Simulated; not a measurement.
TiO:

```xyz
2
Lattice="3.0310 0.0000 0.0000 -1.5155 2.6249 0.0000 0.0000 0.0000 3.2377" Properties=species:S:1:pos:R:3 pbc="T T T"
Ti    1.5292    0.8734    0.0199
O     0.0564    0.0599    1.6412
```

The cell isn't the ideal one: atoms moved at random, drawn with an rms of 0.05 Å.

A run of the program on this cell left the log below. Logs are shortened: lines on timing, memory, paths and dates and some standing lists are left out, and cuts for length are marked.

```text
Warning: RAYON_NUM_THREADS=2 ignored (pool sized by the plan → 2); use --threads N
scf.n_extra_bands = 6 over 9 filled bands (N_el = 18.0): the run solves 15 bands
Engine: dft, aarch64-unknown-linux-gnu
Pseudopotentials: kind: nc
Pseudopotential: Ti, nc, valence charge 12, recommended cutoff 1142.878222 eV (normal), Ti.nc.paw (PseudoDojo's, or run here from an input of PseudoDojo's; its table is named by hamiltonian.pseudopotentials.accuracy)
Pseudopotential: O, nc, valence charge 6, recommended cutoff 1142.878222 eV (normal), O.nc.paw (PseudoDojo's, or run here from an input of PseudoDojo's; its table is named by hamiltonian.pseudopotentials.accuracy)
Functional definition: unnamed
  exchange = slater_x
  correlation = vwn5_c
Crystal: 2 atoms, lattice volume = 25.760 Å³
Basis set: ecut = 1142.878222 eV, 2255 PW (Γ)
Bands: 15, of which v1, the nominal top of the filled ones, is band 9 counted from 1 (8 counted from 0)
Symmetry: 1 space group operations
Space group: P1 (ITA 1), of the structure as read, at distance tolerance 3.0e-5 Å
k-points: 196 of 384 (time reversal used)
Non-local potential: Ti, projectors of the file, l = 0: 2, l = 1: 2, l = 2: 2
Non-local potential: O, projectors of the file, l = 0: 2, l = 1: 2, l = 2: 1
Initial density: superposition of atomic densities (chi_scale 0.1, normalization cell, long waves kept (reshape's long-wave potential 0.00 eV rms))
Initial wavefunctions: pseudopotential atomic-orbital guess
Functional: x = slater, c = vwn5
SCF iter   1: F=—  HF=-2067.116563 eV  |F-HF|=—  |Δ(HF+E_count)|=         —  Δρ=1.69e-1  dr2=7.74e0  ethr=3.10e-3  ⟨swp⟩=5.5  Hψ=15211  notcnv=0
preconditioner: auto → none  [insulator: Δε(μ)=0.131 eV  Ē_g=9.241 eV  σ=0.050 eV  W_gap=0.51  n_scr=8 (ndim 8)  ℏωp=23.1 eV  f_vac=0.000  D(μ)=0.21/eV (n_scr^D=0)  ε∞_Penn≈7.3]
SCF iter   2: F=—  HF=-2069.243163 eV  |F-HF|=—  |Δ(HF+E_count)|=    2.13e0  Δρ=2.31e-1  dr2=1.36e1  ethr=3.10e-3  ⟨swp⟩=4.2  Hψ=8915  notcnv=0  defer=71
SCF iter   3: F=—  HF=-2066.373567 eV  |F-HF|=—  |Δ(HF+E_count)|=    2.87e0  Δρ=8.66e-2  dr2=1.97e0  ethr=3.10e-3  ⟨swp⟩=3.0  Hψ=7373  notcnv=0  defer=107
SCF iter   4: F=—  HF=-2066.032343 eV  |F-HF|=—  |Δ(HF+E_count)|=   3.41e-1  Δρ=3.27e-2  dr2=3.26e-1  ethr=3.10e-3  ⟨swp⟩=3.6  Hψ=7273  notcnv=0  defer=81
SCF iter   5: F=—  HF=-2065.981157 eV  |F-HF|=—  |Δ(HF+E_count)|=   5.12e-2  Δρ=1.17e-2  dr2=4.59e-2  ethr=1.81e-3  ⟨swp⟩=1.4  Hψ=4581  notcnv=0  defer=49
SCF iter   6: F=—  HF=-2065.973600 eV  |F-HF|=—  |Δ(HF+E_count)|=   7.56e-3  Δρ=4.65e-3  dr2=7.57e-3  ethr=2.55e-4  ⟨swp⟩=2.0  Hψ=3715  notcnv=0  defer=49
SCF iter   7: F=—  HF=-2065.972155 eV  |F-HF|=—  |Δ(HF+E_count)|=   1.45e-3  Δρ=1.09e-3  dr2=4.09e-4  ethr=4.21e-5  ⟨swp⟩=1.2  Hψ=2960  notcnv=0  defer=49
SCF iter   8: F=—  HF=-2065.972091 eV  |F-HF|=—  |Δ(HF+E_count)|=   6.43e-5  Δρ=2.18e-4  dr2=1.30e-5  ethr=2.27e-6  ⟨swp⟩=2.2  Hψ=4396  notcnv=0  defer=49
SCF iter   9: F=—  HF=-2065.972090 eV  |F-HF|=—  |Δ(HF+E_count)|=   5.77e-7  Δρ=2.73e-5  dr2=1.57e-7  ethr=7.20e-8  ⟨swp⟩=1.6  Hψ=3228  notcnv=0  defer=49
SCF iter  10: F=-2065.972090 eV  HF=-2065.972090 eV  |F-HF|=9.54e-9  |Δ(HF+E_count)|=   4.06e-8  Δρ=6.84e-6  dr2=1.08e-8  ethr=5.56e-10  ⟨swp⟩=6.9  Hψ=13447  notcnv=0
SCF 1 converged in 10 iterations: F = -2065.972090 eV  dr2 = 1.08e-8
NSCF: frozen V_eff on 650 k-points
SCF converged after 10 iterations
Free energy (F): -2065.972090 eV
Harris-Foulkes:  -2065.972090 eV  (|F-HF|=9.54e-9)
Internal energy: -2065.971509 eV  (E = F + TS)
E sigma→0 (E₀):  -2065.971800 eV
Entropy (-TS):   -0.000581 eV (-0.290 meV/atom)
Fermi energy:    11.456378 eV
--- Per-component energies (eV) ---
  E_band       = -182.244118
  E_kinetic    = 928.481852
  E_local      = -1498.562961  (includes V_loc(G=0)·N_el)
  E_nonlocal   = -62.284734
  E_hartree    = 418.099686
  E_xc         = -343.828211
  E_vxc        = -386.077758  (∫ρ·V_xc dr)
  E_ewald      = -1507.877142
  E_smearing   = -0.000581  (= −TS)
  E_closure    = 0.000000  (closes the sum)
  Σ components = -2065.972090   (vs F -2065.972090, Δ=0.00e0)
--- Forces (eV/Å), atoms counted from 1 ---
  atom   1  Ti     0.05130921     0.08315087    -0.00284966
  atom   2  O     -0.05131506    -0.08315261     0.00288361
  max |Σ_I F_I| component: 3.40e-5 eV/Å
--- Stress (GPa, compression-positive) ---
      -39.981028      -1.208332       0.009789
       -1.208332     -35.989521       0.012290
        0.009789       0.012290     -59.407659
  P = ⅓ Tr σ = -45.1261 GPa (-451.261 kbar)
--- Band table (eV; the first three rows and the last of 196) ---
  k-point 0: bands = ["-45.9539", "-22.5512", "-22.2267", "-22.2216", "-7.8612", "6.9976", "7.6330", "7.6386", "9.1573", "11.9737", "12.4308", "12.5850", "12.8612", "12.8951", "23.8344"]
  k-point 1: bands = ["-45.9508", "-22.5935", "-22.2241", "-22.2187", "-7.7336", "5.9382", "7.6623", "7.7281", "10.0362", "11.9729", "12.1461", "12.7569", "13.0269", "13.1551", "22.4012"]
  k-point 2: bands = ["-45.9445", "-22.6769", "-22.2188", "-22.2128", "-7.4679", "4.6359", "7.6927", "7.9194", "11.0676", "11.6604", "11.7197", "12.8916", "13.2184", "14.5418", "19.6446"]
  k-point 195: bands = ["-45.8914", "-22.6315", "-22.5589", "-22.2922", "-7.0430", "5.4090", "5.4635", "6.9090", "10.6964", "12.3776", "13.3596", "13.6203", "13.8019", "17.4533", "21.3176"]
```

Task: Write the input and the command behind it.

Result: Density of states with SVWN5, no spin polarisation. The files as run (others can give the same):

input.yaml
```yaml
crystal:
  lattice:
    - [3.031, 0.0, 0.0]
    - [-1.5155, 2.6249229989, 0.0]
    - [0.0, 0.0, 3.2377]
  atoms:
    - { symbol: Ti, position: [0.670905, 0.332741, 0.006153] }
    - { symbol: O, position: [0.030019, 0.022823, 0.506914] }
hamiltonian:
  xc: { exchange: slater, correlation: vwn5 }
  pseudopotentials: { kind: nc, accuracy: standard }
kpoints:
  mp_grid: { grid: [8, 8, 6] }
scf:
  occupations: { method: fermi_dirac, width: 0.05 }
  n_extra_bands: 6
output:
  forces: true
  stress: true
  eigenvalues: true
  dos: { projected: false, de: 0.05, nscf_kmesh: { grid: [12, 12, 9] } }
```

Potentials or basis: PseudoDojo standard (LDA files).
Launch:
```bash
$ dft run input.yaml --threads 2 --pin off --max-ram 5120MiB --backend cpu --events-out ev --progress --plain --runs-dir out
```

Caveat: the cell as given lies far from equilibrium.

Run time: the run behind this (2 atoms in its input) took 35 s of wall time on 2 threads of Arm Neoverse V1, with a peak memory of 0.72 GiB. The host was shared, so the time is rough. The program was a development build.
